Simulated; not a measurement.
# Zn2SiN: a trial structure relaxed, part 3 of 3

The task: take a trial cell of Zn2SiN to zero force and stress.

DFT PBE, scalar-relativistic, plane waves, PAW. The steps go on from the part before.

### Step 6. Final relaxation

The end of the coarse run is made exact in the group found at a tolerance of 0.06 Å and reduced to its primitive cell.

input.yaml reads:

```yaml
crystal:
  lattice:
    - [2.9833000965, 0.0, 0.0]
    - [0.0, 2.9833000965, 0.0]
    - [0.0, 0.0, 6.634401224]
  atoms:
    - { symbol: Zn, position: [0.5, 0.0, 0.6899158825] }
    - { symbol: Zn, position: [0.0, 0.5, 0.3100841175] }
    - { symbol: Si, position: [0.5, 0.5, 0.0] }
    - { symbol: "N", position: [0.0, 0.0, 0.5] }
basis:
  ecutwfc: 420
kpoints:
  mp_grid: { grid: [16, 16, 8] }
hamiltonian:
  xc: pbe
scf:
  occupations: { method: gaussian, width: 0.1 }
output:
  forces: true
  stress: true
  eigenvalues: true
relax:
  adjacent_minimum: "off"
  f_tol: 0.01
  max_steps: 80
  cell: { stress_tol: 0.05 }
```

Command:

```bash
$ dft run input.yaml --threads 1 --pin off --max-ram 2560MiB --backend cpu --events-out ev --progress --plain --runs-dir out
```

Standard output:

```text
Warning: RAYON_NUM_THREADS=1 ignored (pool sized by the plan → 1); use --threads N
Engine: dft, x86_64-unknown-linux-gnu
Pseudopotentials: kind: paw
Pseudopotential: Zn, paw, valence charge 12, recommended cutoff 420 eV (normal), Zn.paw
Pseudopotential: Si, paw, valence charge 4, recommended cutoff 420 eV (normal), Si.paw
Pseudopotential: N, paw, valence charge 5, recommended cutoff 420 eV (normal), N.paw
Functional definition: PBE
  parameter kappa = 0.804
  parameter beta = 0.06672455060314922
  exchange = pbe_x(kappa = kappa, mu = beta*pi^2/3)
  correlation = pbe_c(beta = beta)
Crystal: 4 atoms, lattice volume = 59.047 Å³
Basis set: ecut = 420 eV, 1099 PW (Γ), exchange–correlation on 40×40×90 points (8 copies of the dense FFT grid, shifted against one another)
Bands: 21, of which v1, the nominal top of the filled ones, is band 17 counted from 1 (16 counted from 0)
Symmetry: 8 space group operations
Space group: P-4m2 (ITA 115), of the structure as read, at distance tolerance 3.9e-5 Å
k-points: 225 of 2048 (time reversal used)
Non-local potential: Zn, projectors of the file, l = 0: 2, l = 1: 2, l = 2: 3, l = 3: 1
Non-local potential: Si, projectors of the file, l = 0: 2, l = 1: 2, l = 2: 2
Non-local potential: N, projectors of the file, l = 0: 2, l = 1: 2, l = 2: 1
PAW form: soft (Blöchl's): semilocal exchange-correlation on the pseudo side does not see the compensation charge
PAW one-centre angular grid: Zn, 590 points (default); XC on 64 Gauss nodes
PAW one-centre angular grid: Si, 110 points (default); XC on 64 Gauss nodes
PAW one-centre angular grid: N, 110 points (default); XC on 64 Gauss nodes
Initial density: superposition of atomic densities (neutral atoms: chi_scale 0, normalization atom), corrected by the library's trained network
Initial wavefunctions: pseudopotential atomic-orbital guess
Functional: x = pbe(κ = 0.804, μ = 0.2195149727645171), c = pbe(β = 0.06672455060314922)
SCF iter   1: F=—  HF=-7656.253208 eV  |F-HF|=—  |Δ(HF+E_count)|=         —  Δρ=2.91e-3  dr2=8.52e-3  ethr=1.77e-3  ⟨swp⟩=5.4  Hψ=21576  notcnv=0
preconditioner: auto → Kerker (q_TF=auto, 2.476 Å⁻¹)  [metal: Δε(μ)=0.005 eV  Ē_g=10.013 eV  σ=0.100 eV  W_gap=0.03  n_scr=16 (ndim 8)  ℏωp=27.8 eV  f_vac=0.000  D(μ)=2.21/eV (n_scr^D=16)]
SCF iter   2: F=—  HF=-7656.253498 eV  |F-HF|=—  |Δ(HF+E_count)|=   2.91e-4  Δρ=1.79e-3  dr2=4.20e-3  ethr=2.58e-5  ⟨swp⟩=2.2  Hψ=8483  notcnv=0
SCF iter   3: F=—  HF=-7656.252680 eV  |F-HF|=—  |Δ(HF+E_count)|=   8.18e-4  Δρ=5.27e-4  dr2=3.11e-4  ethr=1.27e-5  ⟨swp⟩=2.1  Hψ=6725  notcnv=0
SCF iter   4: F=—  HF=-7656.252629 eV  |F-HF|=—  |Δ(HF+E_count)|=   5.15e-5  Δρ=3.36e-4  dr2=1.07e-4  ethr=9.43e-7  ⟨swp⟩=2.0  Hψ=7005  notcnv=0
SCF iter   5: F=—  HF=-7656.252633 eV  |F-HF|=—  |Δ(HF+E_count)|=   4.20e-6  Δρ=2.17e-4  dr2=1.96e-5  ethr=3.26e-7  ⟨swp⟩=2.0  Hψ=7659  notcnv=0
SCF iter   6: F=—  HF=-7656.252597 eV  |F-HF|=—  |Δ(HF+E_count)|=   3.66e-5  Δρ=6.09e-5  dr2=2.19e-6  ethr=5.94e-8  ⟨swp⟩=2.0  Hψ=7179  notcnv=0
SCF iter   7: F=-7656.252597 eV  HF=-7656.252597 eV  |F-HF|=2.02e-9  |Δ(HF+E_count)|=   1.13e-7  Δρ=9.92e-6  dr2=9.54e-8  ethr=3.03e-10  ⟨swp⟩=4.1  Hψ=22342  notcnv=0
SCF 1 converged in 7 iterations: F = -7656.252597 eV  dr2 = 9.54e-8
relax step   1: F+E_penalty+E_count = -7656.25259665 eV  Δ(F+E_penalty+E_count) = +0.000e0 eV  max|allowed force component| = 7.672e-2 eV/Å  Δτ_max = 0.0000 Å  P = +0.160 GPa  Ω = 59.047 Å³  (7 SCF iters, dr2 threshold 1.00e-7 eV, accepted)
Crystal: 4 atoms, lattice volume = 59.511 Å³
Basis set: ecut = 420 eV, 1151 PW (Γ), exchange–correlation on 40×40×90 points (8 copies of the dense FFT grid, shifted against one another)
Initial density: handed on by an earlier stage of this run
Initial wavefunctions: those handed on with the density
iter 1 solved again at ethr=3.14e-5 eV; its pass at ethr=3.10e-3 eV (dr2=1.03e-2 eV) is discarded
SCF iter   1: F=—  HF=-7656.257983 eV  |F-HF|=—  |Δ(HF+E_count)|=         —  Δρ=2.24e-3  dr2=1.07e-2  ethr=3.14e-5  ⟨swp⟩=1.0  Hψ=26024  notcnv=0
preconditioner: auto → Kerker (q_TF=auto, 2.473 Å⁻¹)  [metal: Δε(μ)=0.005 eV  Ē_g=9.997 eV  σ=0.100 eV  W_gap=0.03  n_scr=16 (ndim 8)  ℏωp=27.7 eV  f_vac=0.000  D(μ)=2.16/eV (n_scr^D=16)]
SCF iter   2: F=—  HF=-7656.257340 eV  |F-HF|=—  |Δ(HF+E_count)|=   6.43e-4  Δρ=1.10e-3  dr2=3.47e-3  ethr=3.14e-5  ⟨swp⟩=1.0  Hψ=4725  notcnv=0
SCF iter   3: F=—  HF=-7656.257061 eV  |F-HF|=—  |Δ(HF+E_count)|=   2.80e-4  Δρ=5.44e-4  dr2=2.93e-4  ethr=1.05e-5  ⟨swp⟩=2.0  Hψ=7688  notcnv=0
SCF iter   4: F=—  HF=-7656.256919 eV  |F-HF|=—  |Δ(HF+E_count)|=   1.42e-4  Δρ=1.99e-4  dr2=4.41e-5  ethr=8.89e-7  ⟨swp⟩=2.0  Hψ=7177  notcnv=0
SCF iter   5: F=—  HF=-7656.256909 eV  |F-HF|=—  |Δ(HF+E_count)|=   9.94e-6  Δρ=6.25e-5  dr2=2.70e-6  ethr=1.34e-7  ⟨swp⟩=2.3  Hψ=6540  notcnv=0
SCF iter   6: F=—  HF=-7656.256909 eV  |F-HF|=—  |Δ(HF+E_count)|=   1.82e-7  Δρ=2.33e-5  dr2=4.22e-7  ethr=1.21e-9  ⟨swp⟩=6.7  Hψ=24730  notcnv=0
SCF iter   7: F=-7656.256909 eV  HF=-7656.256909 eV  |F-HF|=3.42e-9  |Δ(HF+E_count)|=   1.26e-8  Δρ=4.33e-6  dr2=1.76e-8  ethr=1.21e-9  ⟨swp⟩=4.5  Hψ=18289  notcnv=0
SCF 2 converged in 7 iterations: F = -7656.256909 eV  dr2 = 1.76e-8
relax step   2: F+E_penalty+E_count = -7656.25690860 eV  Δ(F+E_penalty+E_count) = -4.312e-3 eV  max|allowed force component| = 7.091e-2 eV/Å  Δτ_max = 0.0050 Å  P = -0.082 GPa  Ω = 59.511 Å³  energy of the carried Pulay correction = -7.342e-4 eV  (7 SCF iters, dr2 threshold 4.00e-7 eV, accepted)
Crystal: 4 atoms, lattice volume = 59.739 Å³
Basis set: ecut = 420 eV, 1149 PW (Γ), exchange–correlation on 40×40×90 points (8 copies of the dense FFT grid, shifted against one another)
iter 1 solved again at ethr=1.91e-5 eV; its pass at ethr=3.10e-3 eV (dr2=6.31e-3 eV) is discarded
SCF iter   1: F=—  HF=-7656.258277 eV  |F-HF|=—  |Δ(HF+E_count)|=         —  Δρ=1.87e-3  dr2=6.30e-3  ethr=1.91e-5  ⟨swp⟩=2.3  Hψ=25990  notcnv=0
preconditioner: auto → Kerker (q_TF=auto, 2.471 Å⁻¹)  [metal: Δε(μ)=0.024 eV  Ē_g=9.980 eV  σ=0.100 eV  W_gap=0.13  n_scr=16 (ndim 8)  ℏωp=27.6 eV  f_vac=0.000  D(μ)=2.21/eV (n_scr^D=16)]
SCF iter   2: F=—  HF=-7656.257891 eV  |F-HF|=—  |Δ(HF+E_count)|=   3.85e-4  Δρ=8.84e-4  dr2=1.89e-3  ethr=1.91e-5  ⟨swp⟩=1.0  Hψ=4725  notcnv=0
SCF iter   3: F=—  HF=-7656.257735 eV  |F-HF|=—  |Δ(HF+E_count)|=   1.56e-4  Δρ=2.67e-4  dr2=1.00e-4  ethr=5.72e-6  ⟨swp⟩=1.0  Hψ=4730  notcnv=0
SCF iter   4: F=—  HF=-7656.257647 eV  |F-HF|=—  |Δ(HF+E_count)|=   8.80e-5  Δρ=1.66e-4  dr2=1.93e-5  ethr=3.03e-7  ⟨swp⟩=2.0  Hψ=7886  notcnv=0
SCF iter   5: F=—  HF=-7656.257640 eV  |F-HF|=—  |Δ(HF+E_count)|=   7.03e-6  Δρ=3.78e-5  dr2=1.52e-6  ethr=5.85e-8  ⟨swp⟩=2.0  Hψ=7925  notcnv=0
SCF iter   6: F=-7656.257640 eV  HF=-7656.257640 eV  |F-HF|=4.64e-8  |Δ(HF+E_count)|=   1.40e-7  Δρ=1.40e-5  dr2=1.42e-7  ethr=1.21e-9  ⟨swp⟩=6.6  Hψ=24799  notcnv=0
SCF 3 converged in 6 iterations: F = -7656.257640 eV  dr2 = 1.42e-7
relax step   3: F+E_penalty+E_count = -7656.25763987 eV  Δ(F+E_penalty+E_count) = -7.313e-4 eV  max|allowed force component| = 3.547e-2 eV/Å  Δτ_max = 0.0055 Å  P = -0.082 GPa  Ω = 59.739 Å³  energy of the carried Pulay correction = -1.092e-3 eV  (6 SCF iters, dr2 threshold 4.00e-7 eV, accepted)
Crystal: 4 atoms, lattice volume = 59.740 Å³
iter 1 solved again at ethr=2.80e-6 eV; its pass at ethr=3.10e-3 eV (dr2=9.24e-4 eV) is discarded
SCF iter   1: F=—  HF=-7656.257904 eV  |F-HF|=—  |Δ(HF+E_count)|=         —  Δρ=8.22e-4  dr2=9.34e-4  ethr=2.80e-6  ⟨swp⟩=1.2  Hψ=22100  notcnv=0
preconditioner: auto → Kerker (q_TF=auto, 2.471 Å⁻¹)  [metal: Δε(μ)=0.006 eV  Ē_g=9.971 eV  σ=0.100 eV  W_gap=0.03  n_scr=16 (ndim 8)  ℏωp=27.6 eV  f_vac=0.000  D(μ)=2.26/eV (n_scr^D=16)]
SCF iter   2: F=—  HF=-7656.257840 eV  |F-HF|=—  |Δ(HF+E_count)|=   6.37e-5  Δρ=3.74e-4  dr2=2.45e-4  ethr=2.80e-6  ⟨swp⟩=1.0  Hψ=4725  notcnv=0
SCF iter   3: F=—  HF=-7656.257820 eV  |F-HF|=—  |Δ(HF+E_count)|=   1.99e-5  Δρ=7.08e-5  dr2=7.47e-6  ethr=7.41e-7  ⟨swp⟩=1.0  Hψ=4729  notcnv=0
SCF iter   4: F=—  HF=-7656.257752 eV  |F-HF|=—  |Δ(HF+E_count)|=   6.81e-5  Δρ=5.18e-5  dr2=1.41e-6  ethr=2.26e-8  ⟨swp⟩=2.0  Hψ=7985  notcnv=0
SCF iter   5: F=—  HF=-7656.257751 eV  |F-HF|=—  |Δ(HF+E_count)|=   6.30e-7  Δρ=1.03e-5  dr2=1.33e-7  ethr=4.28e-9  ⟨swp⟩=2.0  Hψ=7985  notcnv=0
SCF iter   6: F=-7656.257751 eV  HF=-7656.257751 eV  |F-HF|=3.17e-9  |Δ(HF+E_count)|=   1.69e-8  Δρ=3.28e-6  dr2=1.04e-8  ethr=2.38e-10  ⟨swp⟩=4.7  Hψ=17416  notcnv=0
SCF 4 converged in 6 iterations: F = -7656.257751 eV  dr2 = 1.04e-8
relax step   4: F+E_penalty+E_count = -7656.25775124 eV  Δ(F+E_penalty+E_count) = -1.114e-4 eV  max|allowed force component| = 2.000e-3 eV/Å  Δτ_max = 0.0030 Å  P = +0.037 GPa  Ω = 59.740 Å³  energy of the carried Pulay correction = -1.094e-3 eV  (6 SCF iters, dr2 threshold 7.86e-8 eV, accepted)
Crystal: 4 atoms, lattice volume = 59.768 Å³
iter 1 solved again at ethr=4.43e-8 eV; its pass at ethr=3.10e-3 eV (dr2=1.46e-5 eV) is discarded
SCF iter   1: F=—  HF=-7656.257782 eV  |F-HF|=—  |Δ(HF+E_count)|=         —  Δρ=1.01e-4  dr2=1.51e-5  ethr=4.43e-8  ⟨swp⟩=2.4  Hψ=25165  notcnv=0
preconditioner: auto → Kerker (q_TF=auto, 2.471 Å⁻¹)  [metal: Δε(μ)=0.013 eV  Ē_g=9.964 eV  σ=0.100 eV  W_gap=0.08  n_scr=16 (ndim 8)  ℏωp=27.6 eV  f_vac=0.000  D(μ)=2.28/eV (n_scr^D=16)]
SCF iter   2: F=—  HF=-7656.257713 eV  |F-HF|=—  |Δ(HF+E_count)|=   6.83e-5  Δρ=4.01e-5  dr2=4.18e-6  ethr=4.43e-8  ⟨swp⟩=1.0  Hψ=4725  notcnv=0
SCF iter   3: F=—  HF=-7656.257713 eV  |F-HF|=—  |Δ(HF+E_count)|=   4.70e-7  Δρ=1.74e-5  dr2=5.66e-7  ethr=1.27e-8  ⟨swp⟩=1.2  Hψ=5082  notcnv=0
SCF iter   4: F=—  HF=-7656.257713 eV  |F-HF|=—  |Δ(HF+E_count)|=   7.60e-8  Δρ=8.85e-6  dr2=6.10e-8  ethr=1.71e-9  ⟨swp⟩=2.5  Hψ=8099  notcnv=0
iter 5 did not close the SCF: its close was put off for the readings that it lacked (scf_convergence_deferred on its scf_iter line)
SCF iter   5: F=-7656.257713 eV  HF=-7656.257713 eV  |F-HF|=6.90e-9  |Δ(HF+E_count)|=   9.76e-9  Δρ=2.34e-6  dr2=7.87e-9  ethr=1.85e-10  ⟨swp⟩=2.3  Hψ=8110  notcnv=0
SCF iter   6: F=-7656.257713 eV  HF=-7656.257713 eV  |F-HF|=1.21e-10  |Δ(HF+E_count)|=  7.88e-10  Δρ=7.21e-7  dr2=5.45e-10  ethr=2.39e-11  ⟨swp⟩=3.3  Hψ=20528  notcnv=0
SCF 5 converged in 6 iterations: F = -7656.257713 eV  dr2 = 5.45e-10
relax step   5: F+E_penalty+E_count = -7656.25771285 eV  Δ(F+E_penalty+E_count) = +3.839e-5 eV  max|allowed force component| = 1.515e-4 eV/Å  Δτ_max = 0.0004 Å  P = +0.003 GPa  Ω = 59.768 Å³  energy of the carried Pulay correction = -1.137e-3 eV  (6 SCF iters, dr2 threshold 8.19e-9 eV, accepted)
Basis set: ecut = 420 eV, 1149 PW (Γ), exchange–correlation on 48×48×90 points (8 copies of the dense FFT grid, shifted against one another)
Initial wavefunctions: pseudopotential atomic-orbital guess (no wavefunctions were taken with the density)
iter 1 solved again at ethr=1.75e-7 eV; its pass at ethr=3.10e-3 eV (dr2=5.77e-5 eV) is discarded
SCF iter   1: F=—  HF=-7656.258602 eV  |F-HF|=—  |Δ(HF+E_count)|=         —  Δρ=3.00e-4  dr2=1.95e-6  ethr=1.75e-7  ⟨swp⟩=3.0  Hψ=35341  notcnv=0
preconditioner: auto → Kerker (q_TF=auto, 2.471 Å⁻¹)  [metal: Δε(μ)=0.013 eV  Ē_g=9.963 eV  σ=0.100 eV  W_gap=0.08  n_scr=16 (ndim 8)  ℏωp=27.6 eV  f_vac=0.000  D(μ)=2.29/eV (n_scr^D=16)]
SCF iter   2: F=—  HF=-7656.258935 eV  |F-HF|=—  |Δ(HF+E_count)|=   3.32e-4  Δρ=1.53e-4  dr2=5.73e-7  ethr=5.91e-9  ⟨swp⟩=2.6  Hψ=8575  notcnv=0
SCF iter   3: F=—  HF=-7656.259047 eV  |F-HF|=—  |Δ(HF+E_count)|=   1.13e-4  Δρ=1.96e-5  dr2=2.84e-8  ethr=1.74e-9  ⟨swp⟩=2.0  Hψ=8281  notcnv=0
SCF iter   4: F=—  HF=-7656.259049 eV  |F-HF|=—  |Δ(HF+E_count)|=   1.31e-6  Δρ=3.21e-6  dr2=5.38e-9  ethr=8.60e-11  ⟨swp⟩=2.0  Hψ=8207  notcnv=0
SCF iter   5: F=—  HF=-7656.259049 eV  |F-HF|=—  |Δ(HF+E_count)|=   1.08e-8  Δρ=8.24e-7  dr2=7.14e-10  ethr=1.63e-11  ⟨swp⟩=2.5  Hψ=8456  notcnv=0
SCF iter   6: F=—  HF=-7656.259049 eV  |F-HF|=—  |Δ(HF+E_count)|=  2.02e-10  Δρ=3.74e-7  dr2=7.53e-11  ethr=2.16e-12  ⟨swp⟩=2.0  Hψ=8020  notcnv=0
SCF iter   7: F=-7656.259049 eV  HF=-7656.259049 eV  |F-HF|=1.00e-11  |Δ(HF+E_count)|=  4.91e-10  Δρ=9.83e-8  dr2=1.55e-11  ethr=1.00e-12  ⟨swp⟩=4.0  Hψ=16460  notcnv=0
SCF 6 converged in 7 iterations: F = -7656.259049 eV  dr2 = 1.55e-11
relax step   6: F+E_penalty+E_count = -7656.25904877 eV  Δ(F+E_penalty+E_count) = -1.336e-3 eV  max|allowed force component| = 2.033e-4 eV/Å  Δτ_max = 0.0000 Å  P = +0.029 GPa  Ω = 59.768 Å³  stress off target by 4.65e-2 GPa  SCF on the basis re-selected at this cell (its energy is not comparable with the rows above)  (7 SCF iters)
basis re-selected at this cell: Δ(F+E_penalty+E_count) = -1.336e-3 eV, ΔP = +0.026 GPa vs the last step (what re-selecting the basis moved, of the pressure what is left beyond the Pulay correction that the steps carried, after the strain that the cell walked since its last selection, with what the two solves' SCF thresholds leave and, on support functions, any second-order correction that the steps lacked; it is no measure of the basis error at this ecutwfc). The dense FFT grid was sized anew with the basis: this SCF ran on 24×24×45 points, the steps before it on 20×20×45, so part of this shift can come from that change (see relax.cell in the input reference). This SCF's stress stands 4.65e-2 GPa from its target on what of the cell is left free (relax.cell.stress_tol is 5.00e-2 GPa) and its largest allowed force component is 2.03e-4 eV/Å (relax.f_tol is 1.00e-2 eV/Å): within both
SCF converged after 7 iterations
Free energy (F): -7656.259049 eV
Harris-Foulkes:  -7656.259049 eV  (|F-HF|=1.00e-11)
Internal energy: -7656.247612 eV  (E = F + TS)
E sigma→0 (E₀):  -7656.253330 eV
Entropy (-TS):   -0.011437 eV (-2.859 meV/atom)
Fermi energy:    7.755378 eV
--- Per-component energies (eV) ---
  E_band       = 66.008849
  E_kinetic    = 427.937637
  E_local      = -4244.484677  (includes V_loc(G=0)·N_el)
  E_nonlocal   = 1293.926287
  E_hartree    = 1809.139036
  E_xc         = -388.950507
  E_vxc        = -226.098329  (∫ρ·V_xc dr)
  E_paw        = -4288.655728  (= ΣΔE_a)
  E_vpaw       = -803.549410  (= ΣTr[D̂ρ^β])
  E_aug_tail   = -0.000563  (compensation charges beyond the density's cutoff)
  E_ewald      = -2265.159096
  E_smearing   = -0.011437  (= −TS)
  E_closure    = 0.000000  (closes the sum)
  Σ components = -7656.259049   (vs F -7656.259049, Δ=0.00e0)
--- Forces (eV/Å), atoms counted from 1 ---
  atom   1  Zn     0.00000000     0.00000000    -0.00020331
  atom   2  Zn     0.00000000     0.00000000     0.00020331
  atom   3  Si     0.00000000    -0.00000000    -0.00000000
  atom   4  N     -0.00000000    -0.00000000    -0.00000000
  max |Σ_I F_I| component: 1.53e-16 eV/Å
--- Stress (GPa, compression-positive) ---
        0.046491      -0.000000       0.000000
       -0.000000       0.046491       0.000000
        0.000000       0.000000      -0.004608
  P = ⅓ Tr σ = 0.0295 GPa (0.295 kbar)
--- Band table (eV; the first three rows and the last of 225) ---
  k-point 0: bands = ["-6.8262", "-1.9784", "0.3652", "1.0789", "1.0789", "1.1204", "1.2380", "1.5766", "1.6311", "1.6311", "1.7517", "1.7944", "1.9756", "7.3907", "7.6408", "7.6408", "9.2093", "12.6659", "12.6659", "14.7091", "15.1612"]
  k-point 1: bands = ["-6.8226", "-2.0205", "0.3915", "1.0803", "1.0803", "1.1064", "1.2231", "1.5313", "1.6291", "1.6291", "1.7518", "1.7943", "2.1707", "6.9347", "7.6474", "7.6474", "9.6632", "12.6329", "12.6329", "14.6648", "14.8177"]
  k-point 2: bands = ["-6.8141", "-2.1160", "0.4488", "1.0663", "1.0838", "1.0838", "1.2042", "1.4879", "1.6239", "1.6239", "1.7521", "1.7940", "2.6184", "6.0977", "7.6630", "7.6630", "10.5042", "12.5554", "12.5554", "13.9994", "14.7145"]
  k-point 224: bands = ["-5.4596", "0.8555", "0.8555", "1.0115", "1.1427", "1.1718", "1.5073", "1.5073", "1.8513", "1.8513", "2.3555", "4.3148", "4.7331", "4.7331", "5.4000", "5.9905", "5.9905", "7.3834", "11.3977", "12.4916", "12.4916"]
--- Relaxed structure (5 steps of the walk, 5 accepted, 1 SCFs on fresh bases) ---
  F+E_penalty+E_count = -7656.25904877 eV   max|allowed force component| = 2.033e-4 eV/Å   (the final SCF, on the basis selected at the relaxed cell)
  cell:  # Å, volume = 59.7675 Å³
    - [3.0180630994825743, 0.0, 3.3346275047187405e-32]
    - [0.0, 3.0180630994825743, 0.0]
    - [7.415699421203059e-32, 0.0, 6.5615835051792315]
  atoms:
    - { symbol: Zn, position: [0.5, 0.0, 0.6878070947481492] }
    - { symbol: Zn, position: [1.1333793615270786e-32, 0.5, 0.31219290525185056] }
    - { symbol: Si, position: [0.5, 0.5, -6.53685018966531e-20] }
    - { symbol: N, position: [4.506887671148973e-33, 0.0, 0.4999999999999999] }
```

It took 7 min on 1 thread of Intel Xeon at 2.50GHz (Skylake/Cascade Lake), shared host; peak memory 0.6 GiB.

Relaxation path:

```
step  E - E(step 1) (eV/cell)  largest force component (eV/Å)  pressure (GPa)  volume (Å³)
   1                   0.0000                          0.0767            0.16        59.05
   2                  -0.0043                          0.0709           -0.08        59.51
   3                  -0.0050                          0.0355           -0.08        59.74
   4                  -0.0052                          0.0020            0.04        59.74
   5                  -0.0051                          0.0002            0.00        59.77
   6                  -0.0065                          0.0002            0.03        59.77
```

Step 1 is the start. Step 6 repeats the geometry before it on a plane-wave basis chosen anew for that cell, so its energy need not be comparable with the rows above.

|  | before | after | change |
| --- | --- | --- | --- |
| a (Å) | 2.983 | 3.018 | +1.2 % |
| b (Å) | 2.983 | 3.018 | +1.2 % |
| c (Å) | 6.634 | 6.562 | -1.1 % |
| volume (Å³/atom) | 14.76 | 14.94 | +1.2 % |
| shortest distance (Å) | 1.953 | 1.948 | -0.2 % |
| space group (0.01 Å) | P-4m2 | P-4m2 | same |

Forces and stress were held to the start's 8 operations: a distortion of lower symmetry was not tested.

### Step 7. Variant: mp_grid.grid [24, 24, 12], xc rpbe

input.yaml reads:

```yaml
crystal:
  lattice:
    - [3.0180630995, 0.0, 0.0]
    - [0.0, 3.0180630995, 0.0]
    - [0.0, 0.0, 6.5615835052]
  atoms:
    - { symbol: Zn, position: [0.5, 0.0, 0.6878070947] }
    - { symbol: Zn, position: [0.0, 0.5, 0.3121929053] }
    - { symbol: Si, position: [0.5, 0.5, 0.0] }
    - { symbol: "N", position: [0.0, 0.0, 0.5] }
basis:
  ecutwfc: 420
kpoints:
  mp_grid: { grid: [24, 24, 12] }
hamiltonian:
  xc: rpbe
scf:
  occupations: { method: gaussian, width: 0.1 }
output:
  forces: true
  eigenvalues: true
  stress: true
```

Command:

```bash
$ dft run input.yaml --threads 1 --pin off --max-ram 2560MiB --backend cpu --events-out ev --progress --plain --runs-dir out
```

Standard output (excerpt; [...] marks lines left out):

```text
Warning: RAYON_NUM_THREADS=1 ignored (pool sized by the plan → 1); use --threads N
[...]
[... 4 set-up lines as earlier in the session ...]
Functional definition: RPBE
[...]
Crystal: 4 atoms, lattice volume = 59.768 Å³
[...]
--- Stress (GPa, compression-positive) ---
        2.529761       0.000000      -0.000000
        0.000000       2.529761       0.000000
       -0.000000       0.000000       3.492863
  P = ⅓ Tr σ = 2.8508 GPa (28.508 kbar)
--- Band table (eV; the first three rows and the last of 637) ---
  k-point 0: bands = ["-6.7675", "-1.8603", "0.5111", "1.2171", "1.2171", "1.2603", "1.3786", "1.7181", "1.7696", "1.7696", "1.8878", "1.9304", "2.1145", "7.5099", "7.7651", "7.7651", "9.3710", "12.8070", "12.8070", "14.8064", "15.3331"]
[...]
```

Wall time 3 min (1 thread of Intel Xeon at 2.50GHz (Skylake/Cascade Lake), shared host); peak memory 0.99 GiB.

```tsv
run	ending	energy change	pressure (GPa)	gap (eV)	force (eV/Å)	cycles	time
step 6	converged	-	0.0	0.00	0.00	-	7 min
variant	converged	not comparable	2.9	0.00	0.13	7	3 min
```

After a change of functional the difference of the totals has no physical meaning; the pressure goes from 0.0 to 2.9 GPa and the largest force goes from 0.00 to 0.13 eV/Å. The k-point mesh changed too.

### Step 8. What came out

What follows sums up all 3 parts. Changes of volume or cell count from the first structure of part 1.

```
                                                              quantity                                                                      value
                                symmetry at the end (tolerance 0.05 Å)                                                space group P-4m2 (No. 115)
                                                     conventional cell  a = 3.018 Å, b = 3.018 Å, c = 6.562 Å, α = 90.00°, β = 90.00°, γ = 90.00°
                                                                volume                                                              14.94 Å³/atom
energy over the elements (uncorrected; H, N, O, F and Cl as molecules)                                                              +0.41 eV/atom
                                                       gap on the mesh                                                               none (metal)
```

The space group P-4m2 (No. 115) is kept, and the volume per atom shrinks by 5.6 % from the first guess. With a positive formation energy it can't be a ground state. No finished test with a distortion of lower symmetry is shown, so the end may be a saddle point. A spin-polarised run here lost its starting moments, which speaks against magnetism, though one start doesn't rule it out. Other magnetic orders were not searched.
